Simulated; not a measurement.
# Ti6O: a closer look at a trial structure

Aim: for this structure of Ti6O, compute bands, density of states and charges, tighten the relaxation, compute its phonons and repeat the electronic structure at other levels of theory.

Method: DFT PBE, scalar-relativistic, plane waves, PAW, unless a step names another level.

1 further run of the same task is left out (it didn't finish).

**1. Starting point**

It takes space group P-31m (No. 162, trigonal). Conventional cell: a = 5.114 Å, b = 5.114 Å, c = 4.749 Å, α = 90.00°, β = 90.00°, γ = 120.00°. Ti (site symmetry m) is surrounded by 1 O at 2.10 Å. O (site symmetry -3m) has 6 Ti at 2.10 Å as nearest neighbours.

As a file:

```
CELL_PARAMETERS angstrom
5.11433 0.00000 0.00000
-2.55717 4.42914 0.00000
0.00000 0.00000 4.74915
ATOMIC_POSITIONS crystal
Ti 0.33120 0.00000 0.26018
Ti 0.00000 0.33120 0.26018
Ti 0.66880 0.66880 0.26018
Ti 0.00000 0.66880 0.73982
Ti 0.66880 0.00000 0.73982
Ti 0.33120 0.33120 0.73982
O 0.00000 0.00000 0.00000
```

At a tolerance of 0.05 Å it has space group P-31m (No. 162); it has 15.37 Å³/atom, an uncorrected energy of -0.81 eV/atom over the elements.

**2. Electronic structure at the relaxed geometry**

The input, input.yaml:

```yaml
crystal:
  lattice:
    - [5.1143330524, 0.0, 0.0]
    - [-2.5571665262, 4.4291423468, 0.0]
    - [0.0, 0.0, 4.7491517697]
  atoms:
    - { symbol: Ti, position: [0.3311992044, 0.0, 0.2601844592] }
    - { symbol: Ti, position: [0.0, 0.3311992044, 0.2601844592] }
    - { symbol: Ti, position: [0.6688007956, 0.6688007956, 0.2601844592] }
    - { symbol: Ti, position: [0.0, 0.6688007956, 0.7398155408] }
    - { symbol: Ti, position: [0.6688007956, 0.0, 0.7398155408] }
    - { symbol: Ti, position: [0.3311992044, 0.3311992044, 0.7398155408] }
    - { symbol: O, position: [0.0, 0.0, 0.0] }
basis:
  ecutwfc: 420
kpoints:
  mp_grid: { grid: [12, 12, 8] }
  band_path:
    path:
      - [[0.0, 0.0, 0.0], [0.5, 0.0, 0.0], [0.33333333, 0.33333333, 0.0], [0.0, 0.0, 0.0], [0.0, 0.0, 0.5], [0.5, 0.0, 0.5], [0.33333333, 0.33333333, 0.5], [0.0, 0.0, 0.5]]
      - [[0.5, 0.0, 0.5], [0.5, 0.0, 0.0]]
      - [[0.33333333, 0.33333333, 0.5], [0.33333333, 0.33333333, 0.0], [0.33333333, 0.33333333, -0.5]]
    npoints: 14
hamiltonian:
  xc: pbe
scf:
  occupations: { method: gaussian, width: 0.1 }
  n_extra_bands: 17
output:
  forces: true
  stress: true
  eigenvalues: true
  populations: true
  dos: { projected: true, de: 0.02, nscf_kmesh: { grid: [15, 15, 10] } }
  bader: true
  write_density: true
  write_potential: true
  elf: true
  volumetric_format: npy
```

Launch:

```bash
dft run input.yaml --threads 1 --pin off --max-ram 2560MiB --backend cpu --events-out ev --progress --plain --runs-dir out
```

What it wrote:

```text
Warning: RAYON_NUM_THREADS=1 ignored (pool sized by the plan → 1); use --threads N
scf.n_extra_bands = 17 over 39 filled bands (N_el = 78.0): the run solves 56 bands
Engine: dft, x86_64-unknown-linux-gnu
Pseudopotentials: kind: paw
Pseudopotential: Ti, paw, valence charge 12, recommended cutoff 420 eV (normal), Ti.paw
Pseudopotential: O, paw, valence charge 6, recommended cutoff 420 eV (normal), O.paw
Functional definition: PBE
  parameter kappa = 0.804
  parameter beta = 0.06672455060314922
  exchange = pbe_x(kappa = kappa, mu = beta*pi^2/3)
  correlation = pbe_c(beta = beta)
Crystal: 7 atoms, lattice volume = 107.578 Å³
Basis set: ecut = 420 eV, 2097 PW (Γ), exchange–correlation on 72×72×64 points (8 copies of the dense FFT grid, shifted against one another)
Bands: 56, of which v1, the nominal top of the filled ones, is band 39 counted from 1 (38 counted from 0)
Symmetry: 12 space group operations
Space group: P-31m (ITA 162), of the structure as read, at distance tolerance 4.8e-5 Å
k-points: 131 of 1152
Non-local potential: Ti, projectors of the file, l = 0: 3, l = 1: 2, l = 2: 3, l = 3: 1
Non-local potential: O, projectors of the file, l = 0: 2, l = 1: 2, l = 2: 1
PAW form: soft (Blöchl's): semilocal exchange-correlation on the pseudo side does not see the compensation charge
PAW one-centre angular grid: Ti, 590 points (default); XC on 64 Gauss nodes
PAW one-centre angular grid: O, 110 points (default); XC on 64 Gauss nodes
Initial density: superposition of atomic densities (neutral atoms: chi_scale 0, normalization atom), corrected by the library's trained network
Initial wavefunctions: pseudopotential atomic-orbital guess
Functional: x = pbe(κ = 0.804, μ = 0.2195149727645171), c = pbe(β = 0.06672455060314922)
SCF iter   1: F=—  HF=-15568.644812 eV  |F-HF|=—  |Δ(HF+E_count)|=         —  Δρ=5.86e-3  dr2=2.99e-2  ethr=1.77e-3  ⟨swp⟩=4.0  Hψ=25877  notcnv=0
preconditioner: auto → Kerker (q_TF=auto, 2.586 Å⁻¹)  [metal: Δε(μ)=0.011 eV  Ē_g=4.463 eV  σ=0.100 eV  W_gap=0.06  n_scr=26 (ndim 8)  ℏωp=18.9 eV  f_vac=0.000  D(μ)=4.52/eV (n_scr^D=28)]
SCF iter   2: F=—  HF=-15568.640518 eV  |F-HF|=—  |Δ(HF+E_count)|=   4.29e-3  Δρ=3.02e-3  dr2=1.04e-2  ethr=3.84e-5  ⟨swp⟩=1.0  Hψ=8515  notcnv=0
SCF iter   3: F=—  HF=-15568.639386 eV  |F-HF|=—  |Δ(HF+E_count)|=   1.13e-3  Δρ=5.82e-4  dr2=7.27e-4  ethr=1.33e-5  ⟨swp⟩=2.0  Hψ=7903  notcnv=0
SCF iter   4: F=—  HF=-15568.639238 eV  |F-HF|=—  |Δ(HF+E_count)|=   1.49e-4  Δρ=1.41e-4  dr2=2.24e-5  ethr=9.32e-7  ⟨swp⟩=2.0  Hψ=8044  notcnv=0
SCF iter   5: F=—  HF=-15568.639171 eV  |F-HF|=—  |Δ(HF+E_count)|=   6.72e-5  Δρ=4.33e-5  dr2=2.19e-6  ethr=2.87e-8  ⟨swp⟩=2.0  Hψ=8188  notcnv=0
SCF iter   6: F=-15568.639170 eV  HF=-15568.639170 eV  |F-HF|=3.07e-8  |Δ(HF+E_count)|=   1.82e-7  Δρ=1.03e-5  dr2=9.57e-8  ethr=1.28e-10  ⟨swp⟩=9.7  Hψ=43996  notcnv=0
SCF 1 converged in 6 iterations: F = -15568.639170 eV  dr2 = 9.57e-8
NSCF: frozen V_eff on 143 k-points
NSCF: frozen V_eff on 238 k-points
SCF converged after 6 iterations
Free energy (F): -15568.639170 eV
Harris-Foulkes:  -15568.639170 eV  (|F-HF|=3.07e-8)
Internal energy: -15568.615484 eV  (E = F + TS)
E sigma→0 (E₀):  -15568.627327 eV
Entropy (-TS):   -0.023686 eV (-3.384 meV/atom)
Fermi energy:    13.628433 eV
--- Per-component energies (eV) ---
  E_band       = -922.176940
  E_kinetic    = 1810.973777
  E_local      = -5191.303988  (includes V_loc(G=0)·N_el)
  E_nonlocal   = 94.083659
  E_hartree    = 2125.480876
  E_xc         = -659.967702
  E_vxc        = -827.803443  (∫ρ·V_xc dr)
  E_paw        = -6442.602557  (= ΣΔE_a)
  E_vpaw       = -1059.098141  (= ΣTr[D̂ρ^β])
  E_aug_tail   = 0.003067  (compensation charges beyond the density's cutoff)
  E_ewald      = -7305.282617
  E_smearing   = -0.023686  (= −TS)
  E_closure    = 0.000000  (closes the sum)
  Σ components = -15568.639170   (vs F -15568.639170, Δ=0.00e0)
--- Forces (eV/Å), atoms counted from 1 ---
  atom   1  Ti     0.00014418     0.00000000     0.00283395
  atom   2  Ti    -0.00007209     0.00012486     0.00283395
  atom   3  Ti    -0.00007209    -0.00012486     0.00283395
  atom   4  Ti     0.00007209    -0.00012486    -0.00283395
  atom   5  Ti    -0.00014418    -0.00000000    -0.00283395
  atom   6  Ti     0.00007209     0.00012486    -0.00283395
  atom   7  O      0.00000000     0.00000000     0.00000000
  max |Σ_I F_I| component: 2.20e-17 eV/Å
--- Stress (GPa, compression-positive) ---
       -0.009313       0.000000      -0.000000
       -0.000000      -0.009313      -0.000000
       -0.000000      -0.000000      -0.001176
  P = ⅓ Tr σ = -0.0066 GPa (-0.066 kbar)
--- Band table (eV; the first three rows and the last of 131) ---
  k-point 0: bands = ["-43.2270", "-43.1041", "-43.0898", "-43.0898", "-43.0852", "-43.0852", "-19.8926", "-19.6301", "-19.5386", "-19.5144", "-19.5144", "-19.4797", "-19.4797", "-19.4289", "-19.4289", "-19.4211", "-19.3518", "-19.3518", "-19.3367", "-19.1996", "-19.1996", "-19.1511", "-19.1120", "-19.1120", "-6.9744", "6.6340", "6.7650", "6.7650", "8.2609", "11.7991", "12.0769", "12.1136", "12.2365", "12.2365", "12.4815", "12.6469", "12.6469", "13.5598", "13.7939", "13.7939", "14.2680", "14.2680", "14.4557", "14.7459", "14.7459", "15.0790", "15.2392", "15.2392", "15.4720", "15.4720", "16.1627", "16.5695", "16.5695", "16.5796", "16.5796", "16.7871"]
  k-point 1: bands = ["-43.2227", "-43.1085", "-43.0896", "-43.0896", "-43.0853", "-43.0853", "-19.8698", "-19.6194", "-19.5622", "-19.5622", "-19.5317", "-19.5016", "-19.5016", "-19.4330", "-19.3914", "-19.3914", "-19.3439", "-19.3189", "-19.3189", "-19.1964", "-19.1964", "-19.1756", "-19.1147", "-19.1147", "-6.9703", "6.5839", "6.7542", "6.7542", "8.4233", "11.6925", "12.1554", "12.1696", "12.2793", "12.2793", "12.5019", "12.6973", "12.6973", "13.4762", "13.7376", "13.7376", "14.2002", "14.2002", "14.4048", "14.6852", "14.6852", "15.0617", "15.2984", "15.2984", "15.5417", "15.5417", "16.0584", "16.5745", "16.5757", "16.5757", "16.6214", "16.6214"]
  k-point 2: bands = ["-43.2106", "-43.1208", "-43.0891", "-43.0891", "-43.0858", "-43.0858", "-19.8056", "-19.6213", "-19.6213", "-19.5883", "-19.5498", "-19.5498", "-19.5122", "-19.4677", "-19.3639", "-19.3331", "-19.3331", "-19.2684", "-19.2684", "-19.2428", "-19.1877", "-19.1877", "-19.1223", "-19.1223", "-6.9604", "6.4835", "6.7282", "6.7282", "8.8551", "11.4030", "12.2607", "12.3280", "12.3929", "12.3929", "12.5556", "12.8356", "12.8356", "13.3148", "13.5931", "13.5931", "14.0650", "14.0650", "14.2770", "14.5101", "14.5101", "15.0317", "15.4642", "15.4642", "15.7075", "15.7075", "15.7818", "16.1154", "16.6052", "16.6052", "16.6702", "16.6702"]
  k-point 130: bands = ["-43.1522", "-43.1436", "-43.1436", "-43.0829", "-43.0798", "-43.0798", "-19.7972", "-19.6261", "-19.6261", "-19.5448", "-19.5380", "-19.5380", "-19.4694", "-19.4428", "-19.4428", "-19.3056", "-19.3056", "-19.2876", "-19.2459", "-19.2459", "-19.2449", "-19.1655", "-19.1655", "-19.1561", "-6.9494", "6.5950", "6.5950", "6.7493", "10.6221", "10.6221", "11.1698", "11.9848", "11.9848", "12.1408", "12.3389", "12.3389", "12.6542", "13.3642", "13.3642", "14.2170", "14.3186", "14.3186", "14.4374", "14.4374", "14.4478", "15.4274", "15.4274", "15.6383", "16.1553", "16.1553", "16.2006", "16.2006", "16.2455", "16.3568", "16.5232", "16.7864"]
--- Löwdin populations: 7 sites ---
  site symbol       q [e]
     0     Ti     11.7468
     1     Ti     11.7468
     2     Ti     11.7468
     3     Ti     11.7468
     4     Ti     11.7468
     5     Ti     11.7468
     6      O      6.6629
  spilling = 0.010976 (of n_electrons = 78.000000)
--- Bader charges: 7 sites ---
  site symbol  charge [e]  shift [e]
     0     Ti      0.2454     0.0000
     1     Ti      0.2455     0.0000
     2     Ti      0.2452     0.0000
     3     Ti      0.2455     0.0000
     4     Ti      0.2455     0.0000
     5     Ti      0.2453     0.0000
     6      O     -1.4724     0.0000
  estimated error of the sums over rays = 6.1e-4 e
```

Run time: 6.8 min. Hardware: 1 thread of Intel Xeon at 2.50GHz (Skylake/Cascade Lake), shared host; peak memory 1.1 GiB.

By site:

| atom | Löwdin electrons | Bader charge (e) | Bader volume (Å³) |
| --- | --- | --- | --- |
| Ti1 | 11.75 | +0.25 | 16.3 |
| Ti2 | 11.75 | +0.25 | 16.3 |
| Ti3 | 11.75 | +0.25 | 16.3 |
| Ti4 | 11.75 | +0.25 | 16.3 |
| Ti5 | 11.75 | +0.25 | 16.3 |
| Ti6 | 11.75 | +0.25 | 16.3 |
| O7 | 6.66 | -1.47 | 9.9 |

The Löwdin counts miss 0.86 of the 78 electrons, which the atomic orbitals do not span, so they are no charges.

From bands.tsv, the levels nearest the Fermi level at the path's corners, in eV from the Fermi level:

| point | band 36 | band 37 | band 38 | band 39 | band 40 | band 41 | band 42 | band 43 |
| --- | --- | --- | --- | --- | --- | --- | --- | --- |
| Γ | -0.98 | -0.98 | -0.07 | 0.17 | 0.17 | 0.64 | 0.64 | 0.83 |
| M | -1.07 | -1.05 | -0.62 | -0.27 | 0.48 | 0.64 | 0.74 | 0.79 |
| K | -1.31 | -0.89 | -0.38 | -0.38 | 0.69 | 0.69 | 0.76 | 0.86 |
| Γ | -0.98 | -0.98 | -0.07 | 0.17 | 0.17 | 0.64 | 0.64 | 0.83 |
| A | -0.51 | -0.51 | -0.41 | -0.30 | -0.30 | 0.23 | 0.23 | 0.48 |
| L | -0.68 | -0.61 | -0.48 | -0.40 | -0.22 | 0.18 | 0.58 | 0.89 |
| H | -0.74 | -0.69 | -0.69 | -0.48 | -0.14 | 0.61 | 0.61 | 1.03 |
| A | -0.51 | -0.51 | -0.41 | -0.30 | -0.30 | 0.23 | 0.23 | 0.48 |
| L | -0.68 | -0.61 | -0.48 | -0.40 | -0.22 | 0.18 | 0.58 | 0.89 |
| M | -1.07 | -1.05 | -0.62 | -0.27 | 0.48 | 0.64 | 0.74 | 0.79 |
| H | -0.74 | -0.69 | -0.69 | -0.48 | -0.14 | 0.61 | 0.61 | 1.03 |
| K | -1.31 | -0.89 | -0.38 | -0.38 | 0.69 | 0.69 | 0.76 | 0.86 |
| H2 | -0.74 | -0.69 | -0.69 | -0.48 | -0.14 | 0.61 | 0.61 | 1.03 |

States per cell in windows of 1 eV, from dos.tsv and pdos.tsv (zero at the Fermi level):

| from | to | total | Ti 4s | Ti 3d | O 2p |
| --- | --- | --- | --- | --- | --- |
| -7 | -6 | 3.06 | 0.18 | 0.48 | 2.33 |
| -6 | -5 | 0.05 | 0.04 | 0.00 | 0.00 |
| -5 | -4 | 0.52 | 0.36 | 0.05 | 0.03 |
| -4 | -3 | 1.26 | 0.84 | 0.24 | 0.07 |
| -3 | -2 | 3.28 | 1.36 | 1.71 | 0.09 |
| -2 | -1 | 8.70 | 1.00 | 7.21 | 0.13 |
| -1 | 0 | 8.23 | 0.40 | 7.22 | 0.05 |
| 0 | 1 | 9.80 | 0.26 | 9.10 | 0.03 |
| 1 | 2 | 8.60 | 0.14 | 8.10 | 0.13 |

The solved bands begin to run out at 2.8 eV, so nothing above is shown.

Below -7 eV lie 53 or so more states.

Density in a lattice plane of the grid's cell (edges 5.11 and 4.75 Å, at 0.000 of the third edge), which holds Ti and O.

Values in e/Å³, 12 rows by 12 columns:
```
 4.52  2.18  0.49  0.19  0.17  0.17  0.20  0.45  0.82  0.49  0.55  2.20
 0.82  0.54  0.25  0.19  0.19  0.20  0.39  3.08  6.32  3.41  0.58  0.56
 0.22  0.20  0.19  0.21  0.21  0.23  0.72  6.46 10.10  6.87  1.00  0.22
 0.15  0.16  0.19  0.22  0.23  0.23  0.49  4.20  7.94  4.53  0.62  0.17
 0.16  0.17  0.19  0.22  0.23  0.21  0.24  0.70  1.53  0.79  0.25  0.17
 0.16  0.17  0.19  0.24  0.28  0.22  0.19  0.22  0.28  0.24  0.19  0.17
 0.16  0.17  0.25  0.79  1.53  0.70  0.24  0.21  0.23  0.22  0.19  0.17
 0.15  0.17  0.62  4.53  7.94  4.20  0.49  0.23  0.23  0.22  0.19  0.16
 0.22  0.22  1.00  6.87 10.10  6.46  0.72  0.23  0.21  0.21  0.19  0.20
 0.82  0.56  0.58  3.41  6.32  3.08  0.39  0.20  0.19  0.19  0.25  0.54
 4.52  2.20  0.55  0.49  0.82  0.45  0.20  0.17  0.17  0.19  0.49  2.18
 7.66  4.13  0.70  0.22  0.20  0.18  0.17  0.18  0.20  0.22  0.70  4.13
```
Columns run along the first of these edges and rows up along the second, over one cell in 12 and 12 even steps from the bottom left corner. Atoms in the plane (fractional): Ti at (0.33, 0.26), Ti at (0.67, 0.74), O at (0.00, 0.00).

ELF in the same plane.

Values, 12 rows by 12 columns:
```
0.72 0.81 0.53 0.25 0.46 0.44 0.13 0.20 0.39 0.16 0.36 0.81
0.74 0.57 0.22 0.31 0.60 0.37 0.15 0.60 0.59 0.61 0.15 0.51
0.24 0.16 0.17 0.46 0.71 0.37 0.32 0.54 0.01 0.51 0.32 0.12
0.29 0.25 0.34 0.63 0.78 0.45 0.20 0.62 0.42 0.60 0.23 0.16
0.58 0.52 0.52 0.64 0.70 0.51 0.11 0.27 0.52 0.31 0.13 0.40
0.68 0.60 0.38 0.24 0.20 0.19 0.19 0.19 0.20 0.24 0.38 0.60
0.58 0.40 0.13 0.31 0.52 0.27 0.11 0.51 0.70 0.64 0.52 0.52
0.29 0.16 0.23 0.60 0.42 0.62 0.20 0.45 0.78 0.63 0.34 0.25
0.24 0.12 0.32 0.51 0.01 0.54 0.32 0.37 0.71 0.46 0.17 0.16
0.74 0.51 0.15 0.61 0.59 0.60 0.15 0.37 0.60 0.31 0.22 0.57
0.72 0.81 0.36 0.16 0.39 0.20 0.13 0.44 0.46 0.25 0.53 0.81
0.21 0.74 0.63 0.15 0.17 0.24 0.29 0.24 0.17 0.15 0.63 0.74
```
Columns run along the first of these edges and rows up along the second, over one cell in 12 and 12 even steps from the bottom left corner. Atoms in the plane (fractional): Ti at (0.33, 0.26), Ti at (0.67, 0.74), O at (0.00, 0.00).

Both are smooth fields of the valence electrons: close to the nuclei they are not physical.

Outside the cores ELF peaks at 0.82 in the shell around O, 0.6 Å from O; 0.78 between the atoms, 1.7 Å from Ti.

[end of part 1 of 3]
